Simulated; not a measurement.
# SiC: symmetry broken, then relaxed

The task, for SiC: disturb the structure and relax it again and break the symmetry and see whether a relaxation comes back.

The COD entry's cell or inner coordinates are ideal or old and differ from later refinements, so a difference from it is no clean test against experiment.

Computed with an electronic-structure code (DFT PBE, scalar-relativistic, plane waves, PAW, unless a step's input says otherwise).

1 further run of the same task is left out (set aside as unsound or not needed).

**Measured values to compare with.**

“On-Demand CMOS-Compatible Fabrication of Ultrathin Self-Aligned SiC Nanowire Arrays”, 2018, pmc:6267454 quotes, for a powder of SiC: lattice constant a 4.3589 Å.

How close the calculation comes is told below.

## Step 1: Starting point

The structure is cubic, space group F-43m (No. 216). Conventional cell: a = 4.380 Å, b = 4.380 Å, c = 4.380 Å, α = 90.00°, β = 90.00°, γ = 90.00°. Si (site symmetry -43m) has 4 C at 1.90 Å as nearest neighbours. Around C (site symmetry -43m) lie 4 Si at 1.90 Å.

Structure file:

```
CELL_PARAMETERS angstrom
0.00000 2.18986 2.18986
2.18986 0.00000 2.18986
2.18986 2.18986 0.00000
ATOMIC_POSITIONS crystal
Si 0.00000 0.00000 0.00000
C 0.75000 0.75000 0.75000
```

It is the result of an earlier relaxation at this level (volume 10.50 Å³/atom; gap on the mesh: 1.37 eV).

## Step 2: The undisturbed cell

input.yaml

```yaml
crystal:
  lattice:
    - [0.0, 2.1898640989, 2.1898640989]
    - [2.1898640989, 0.0, 2.1898640989]
    - [2.1898640989, 2.1898640989, 0.0]
  atoms:
    - { symbol: Si, position: [0.0, 0.0, 0.0] }
    - { symbol: C, position: [0.75, 0.75, 0.75] }
basis:
  ecutwfc: 420
kpoints:
  mp_grid: { grid: [10, 10, 10] }
hamiltonian:
  xc: pbe
scf:
  occupations: { method: gaussian, width: 0.05 }
output:
  forces: true
  stress: true
  eigenvalues: true
  write_density: true
  write_potential: true
  elf: true
  volumetric_format: npy
```

Run with:

```
dft run input.yaml --threads 1 --pin off --max-ram 2560MiB --backend cpu --events-out ev --progress --plain --runs-dir out
```

The program printed:

```text
Warning: RAYON_NUM_THREADS=1 ignored (pool sized by the plan → 1); use --threads N
Engine: dft, x86_64-unknown-linux-gnu
Pseudopotentials: kind: paw
Pseudopotential: Si, paw, valence charge 4, recommended cutoff 420 eV (normal), Si.paw
Pseudopotential: C, paw, valence charge 4, recommended cutoff 420 eV (normal), C.paw
Functional definition: PBE
  parameter kappa = 0.804
  parameter beta = 0.06672455060314922
  exchange = pbe_x(kappa = kappa, mu = beta*pi^2/3)
  correlation = pbe_c(beta = beta)
Crystal: 2 atoms, lattice volume = 21.003 Å³
Basis set: ecut = 420 eV, 411 PW (Γ), exchange–correlation on 48×48×48 points (8 copies of the dense FFT grid, shifted against one another)
Bands: 8, of which v1, the nominal top of the filled ones, is band 4 counted from 1 (3 counted from 0)
Symmetry: 24 space group operations
Space group: F-43m (ITA 216), of the structure as read, at distance tolerance 2.8e-5 Å
k-points: 47 of 1000 (time reversal used)
Non-local potential: Si, projectors of the file, l = 0: 2, l = 1: 2, l = 2: 2
Non-local potential: C, projectors of the file, l = 0: 2, l = 1: 2, l = 2: 1
PAW form: soft (Blöchl's): semilocal exchange-correlation on the pseudo side does not see the compensation charge
PAW one-centre angular grid: Si, 110 points (default); XC on 64 Gauss nodes
PAW one-centre angular grid: C, 110 points (default); XC on 64 Gauss nodes
Initial density: superposition of atomic densities (neutral atoms: chi_scale 0, normalization atom), corrected by the library's trained network
Initial wavefunctions: pseudopotential atomic-orbital guess
Functional: x = pbe(κ = 0.804, μ = 0.2195149727645171), c = pbe(β = 0.06672455060314922)
SCF iter   1: F=—  HF=-887.160230 eV  |F-HF|=—  |Δ(HF+E_count)|=         —  Δρ=2.40e-3  dr2=1.29e-3  ethr=1.77e-3  ⟨swp⟩=5.6  Hψ=3059  notcnv=0
preconditioner: auto → none  [insulator: Δε(μ)=1.348 eV  Ē_g=13.903 eV  σ=0.050 eV  W_gap=1.00  n_scr=0 (ndim 8)  ℏωp=22.9 eV  f_vac=0.000  D(μ)=0.00/eV (n_scr^D=0)  ε∞_Penn≈3.7]
SCF iter   2: F=—  HF=-887.160123 eV  |F-HF|=—  |Δ(HF+E_count)|=   1.07e-4  Δρ=8.99e-4  dr2=1.14e-4  ethr=1.61e-5  ⟨swp⟩=2.0  Hψ=882  notcnv=0
SCF iter   3: F=—  HF=-887.160124 eV  |F-HF|=—  |Δ(HF+E_count)|=   6.92e-7  Δρ=3.66e-4  dr2=7.34e-6  ethr=1.43e-6  ⟨swp⟩=2.6  Hψ=553  notcnv=0
SCF iter   4: F=—  HF=-887.160152 eV  |F-HF|=—  |Δ(HF+E_count)|=   2.81e-5  Δρ=4.24e-5  dr2=3.50e-7  ethr=9.18e-8  ⟨swp⟩=2.2  Hψ=548  notcnv=0
iter 5 did not close the SCF: its close was put off for the readings that it lacked (scf_convergence_deferred on its scf_iter line)
SCF iter   5: F=-887.160152 eV  HF=-887.160152 eV  |F-HF|=1.69e-9  |Δ(HF+E_count)|=   1.39e-7  Δρ=3.06e-6  dr2=1.01e-9  ethr=4.38e-9  ⟨swp⟩=2.2  Hψ=547  notcnv=0
SCF iter   6: F=-887.160152 eV  HF=-887.160152 eV  |F-HF|=2.59e-11  |Δ(HF+E_count)|=   2.01e-9  Δρ=4.10e-7  dr2=2.40e-11  ethr=1.26e-11  ⟨swp⟩=4.7  Hψ=1692  notcnv=0
SCF 1 converged in 6 iterations: F = -887.160152 eV  dr2 = 2.40e-11
SCF converged after 6 iterations
Free energy (F): -887.160152 eV
Harris-Foulkes:  -887.160152 eV  (|F-HF|=2.59e-11)
Internal energy: -887.160152 eV  (E = F + TS)
E sigma→0 (E₀):  -887.160152 eV
Fermi energy:    9.979325 eV
--- Per-component energies (eV) ---
  E_band       = 27.508875
  E_kinetic    = 134.918338
  E_local      = -105.317821  (includes V_loc(G=0)·N_el)
  E_nonlocal   = 51.664492
  E_hartree    = 32.204324
  E_xc         = -105.237053
  E_vxc        = -109.023278  (∫ρ·V_xc dr)
  E_paw        = -612.021499  (= ΣΔE_a)
  E_vpaw       = -9.141480  (= ΣTr[D̂ρ^β])
  E_aug_tail   = 0.000011  (compensation charges beyond the density's cutoff)
  E_ewald      = -283.370944
  E_smearing   = -0.000000  (= −TS)
  E_closure    = 0.000000  (closes the sum)
  Σ components = -887.160152   (vs F -887.160152, Δ=0.00e0)
--- Forces (eV/Å), atoms counted from 1 ---
  atom   1  Si    -0.00000000     0.00000000    -0.00000000
  atom   2  C      0.00000000    -0.00000000    -0.00000000
  max |Σ_I F_I| component: 3.70e-17 eV/Å
--- Stress (GPa, compression-positive) ---
        0.003203      -0.000000       0.000000
        0.000000       0.003203       0.000000
       -0.000000       0.000000       0.003203
  P = ⅓ Tr σ = 0.0032 GPa (0.032 kbar)
--- Band table (eV; the first three rows and the last of 47) ---
  k-point 0: bands = ["-5.9943", "9.2929", "9.2929", "9.2929", "15.3327", "16.4997", "16.4997", "16.4997"]
  k-point 1: bands = ["-5.8012", "8.2860", "9.1597", "9.1597", "15.6209", "16.7403", "16.7403", "16.7497"]
  k-point 2: bands = ["-5.2307", "6.1804", "8.8538", "8.8538", "15.3576", "17.1017", "17.1017", "17.9283"]
  k-point 46: bands = ["-0.8456", "2.1836", "4.5597", "4.7768", "13.9578", "17.2491", "19.1946", "20.3621"]
```

It took 1.4 s on 1 thread of Intel Xeon Platinum 8259CL at 2.50GHz (Skylake/Cascade Lake), shared host; peak memory 0.34 GiB.

Axes a, b and c in the maps are those of this run's conventional cell (a, b, c = 4.380, 4.380, 4.380 Å).

Density in a lattice plane of the grid's cell (edges 4.38 and 4.38 Å, at 0.000 of the third edge), which holds Si.

Ten even steps from ' ' (0.05 e/Å³) to '@' (0.43 e/Å³):
```
..::==##%%##++--::..          ..::--++##%%##==::
==++##@@@@%%**==--....      ....--==**%%@@@@##++
####@@@@@@%%##++==--::......::--==++##%%@@@@@@##
####%%%%%%%%##**++==----------==++**##%%%%%%%%##
++++****##########****++++++****##########****++
------==++**##%%%%%%%%######%%%%%%%%##**++==----
....::--==++##%%@@@@@@######@@@@@@%%##++==--::..
    ....--==**%%@@@@##++==++##@@@@%%**==--....  
      ..::--++##%%##==::..::==##%%##++--::..    
      ..::--++####**--      --**####++--::..    
      ..::--++##%%##==::..::==##%%##++--::..    
    ....--==**%%@@@@##++==++##@@@@%%**==--....  
....::--==++##%%@@@@@@######@@@@@@%%##++==--::..
------==++**##%%%%%%%%######%%%%%%%%##**++==----
++++****##########****++++++****##########****++
####%%%%%%%%##**++==----------==++**##%%%%%%%%##
####@@@@@@%%##++==--::......::--==++##%%@@@@@@##
==++##@@@@%%**==--....      ....--==**%%@@@@##++
..::==##%%##++--::..          ..::--++##%%##==::
    --**####++--::..          ..::--++####**--  
```
Columns run along the first of these edges and rows up along the second, over one cell in 24 and 20 even steps from the bottom left corner. Atoms in the plane (fractional): Si at (0.00, 0.00), Si at (0.50, 0.50).

ELF in the same plane.

Ten even steps from ' ' (0.02) to '@' (0.72):
```
--::::==++**++--::              ::--++****==::::
::--++##%%%%**++--..          ..--++**%%%%##++--
--++##@@@@@@%%**==--::......::--==**%%@@@@@@##++
++**##@@@@@@%%##**++==--::--==++**##%%@@@@@@##**
==++**##%%%%%%%%%%##**++==++**##%%%%%%%%%%##**++
::--==++**##%%@@@@@@##**++**##@@@@@@%%##**++==--
....::--==**%%@@@@@@##++--++##@@@@@@%%**==--::..
      ..--++**%%%%##++::::::++##%%%%**++--..    
        ::--++****==::::--::::==++**++--::      
        ..::==++==::::--**--::::==++==::..      
        ::--++****==::::--::::==++**++--::      
      ..--++**%%%%##++--::--++##%%%%**++--..    
....::--==**%%@@@@@@##++--++##@@@@@@%%**==--::..
::--==++**##%%@@@@@@##**++**##@@@@@@%%##**++==--
==++**##%%%%%%%%%%##**++==++**##%%%%%%%%%%##**++
++**##@@@@@@%%##**++==--::--==++**##%%@@@@@@##**
--++##@@@@@@%%**==--::......::--==**%%@@@@@@##++
::::++##%%%%**++--..          ..--++**%%%%##++::
--::::==++**++--::              ::--++****==::::
**--::::==++==::..              ..::==++==::::--
```
Columns run along the first of these edges and rows up along the second, over one cell in 24 and 20 even steps from the bottom left corner. Atoms in the plane (fractional): Si at (0.00, 0.00), Si at (0.50, 0.50).

Both are smooth fields of the valence electrons: close to the nuclei they are not physical.

The highest ELF values outside the cores: 0.93 on the C–Si line, 0.9 Å from C.

Reference values: F = -887.1602 eV; pressure 0.00 GPa; largest force 0.000 eV/Å; gap on the mesh 1.37 eV.

## Step 3: Breaking the symmetry

All atoms moved at random, sigma 0.15 Å a component. Displacements in the unstrained cell, with the mean shift removed:

| atom | ux (Å) | uy (Å) | uz (Å) |
| --- | --- | --- | --- |
| Si1 | -0.021 | -0.130 | -0.072 |
| C2 | 0.021 | 0.130 | 0.072 |

## Step 4: The disturbed cell, one point

input.yaml

```yaml
crystal:
  lattice:
    - [0.0, 2.1898640989, 2.1898640989]
    - [2.1898640989, 0.0, 2.1898640989]
    - [2.1898640989, 2.1898640989, 0.0]
  atoms:
    - { symbol: Si, position: [-0.0413623562, 0.0085881656, -0.0181211237] }
    - { symbol: C, position: [0.7913623562, 0.7414118344, 0.7681211237] }
basis:
  ecutwfc: 420
kpoints:
  mp_grid: { grid: [10, 10, 10] }
hamiltonian:
  xc: pbe
scf:
  occupations: { method: gaussian, width: 0.05 }
output:
  forces: true
  stress: true
  eigenvalues: true
```

Run with:

```
dft run input.yaml --threads 1 --pin off --max-ram 2560MiB --backend cpu --events-out ev --progress --plain --runs-dir out
```

The program printed, cut to the lines that bear on the results:

```text
Warning: RAYON_NUM_THREADS=1 ignored (pool sized by the plan → 1); use --threads N
[...]
[... 4 set-up lines as earlier in the session ...]
[...]
Crystal: 2 atoms, lattice volume = 21.003 Å³
[...]
--- Forces (eV/Å), atoms counted from 1 ---
  atom   1  Si     3.57082339     5.16172720     3.87730455
  atom   2  C     -3.57082429    -5.16173977    -3.87730633
[...]
--- Stress (GPa, compression-positive) ---
       17.967165      14.206670      20.183708
       14.206660       5.093729      13.599030
       20.183715      13.599045      13.280240
  P = ⅓ Tr σ = 12.1137 GPa (121.137 kbar)
--- Band table (eV; the first three rows and the last of 504) ---
  k-point 0: bands = ["-6.0662", "7.6965", "9.4745", "10.2356", "14.9492", "16.2356", "16.3587", "17.3984"]
[...]
```

Run time: 8.8 s. Hardware: 1 thread of Intel Xeon Platinum 8259CL at 2.50GHz (Skylake/Cascade Lake), shared host; peak memory 0.47 GiB.

## Step 5: Changed: ecutwfc 18.4 Ry, accuracy low

input.yaml: that of step 4 with these lines changed.

```diff
@@ -9,3 +9,3 @@
 basis:
-  ecutwfc: 420
+  ecutwfc: "18.4 Ry"
 kpoints:
@@ -18,3 +18,4 @@
   forces: true
+  eigenvalues: true
   stress: true
-  eigenvalues: true
+accuracy: low
```

Run with:

```
dft run input.yaml --threads 1 --pin off --max-ram 2560MiB --backend cpu --events-out ev --progress --plain --runs-dir out
```

The program printed, cut to the lines that bear on the results:

```text
Warning: basis.ecutwfc = 250.34475346308957 eV is below the records' recommended 420 eV, and the density's cutoff is lower with it unless basis.ecutrho_ratio is high enough to keep the records' density cutoff: compare with a run at a higher cutoff
Warning: RAYON_NUM_THREADS=1 ignored (pool sized by the plan → 1); use --threads N
[...]
[... 4 set-up lines as earlier in the session ...]
[...]
Free energy (F): -885.641476 eV
[...]
E sigma→0 (E₀):  -885.641443 eV
Entropy (-TS):   -0.000064 eV (-0.032 meV/atom)
Fermi energy:    10.376175 eV
[...]
--- Forces (eV/Å), atoms counted from 1 ---
  atom   1  Si     3.62197130     5.34340122     3.94310743
  atom   2  C     -3.62197462    -5.34334457    -3.94308375
[...]
--- Stress (GPa, compression-positive) ---
       19.532799      14.826651      22.022840
       14.826632       5.690991      13.655142
       22.022845      13.655162      14.669283
  P = ⅓ Tr σ = 13.2977 GPa (132.977 kbar)
--- Band table (eV; the first three rows and the last of 504) ---
  k-point 0: bands = ["-6.1056", "7.8271", "9.5871", "10.3644", "14.8760", "16.2952", "16.4118", "17.4527"]
[...]
```

Run time: 4.7 s. Hardware: 1 thread of Intel Xeon Platinum 8259CL at 2.50GHz (Skylake/Cascade Lake), shared host; peak memory 0.4 GiB.

| run | ending | energy change | pressure (GPa) | gap (eV) | force (eV/Å) | cycles | time |
| --- | --- | --- | --- | --- | --- | --- | --- |
| step 4 | converged | 0 | 12.1 | 0.14 | 7.38 | 6 | 8.8 s |
| variant | converged | +281.3 meV/atom | 13.3 | 0.03 | 7.56 | 6 | 4.7 s |

Changing the cutoff and accuracy level moves the energy by +281.3 meV/atom, and the pressure goes from 12.1 to 13.3 GPa, the gap on the mesh goes from 0.14 to 0.03 eV and the largest force goes from 7.38 to 7.56 eV/Å. The log warns that the cutoff is under what these potentials recommend, so the shift holds truncation error. Cost: 4.7 s against 8.8 s. The variant is not converged in its settings.

(Part 1 of 4 ends here.)
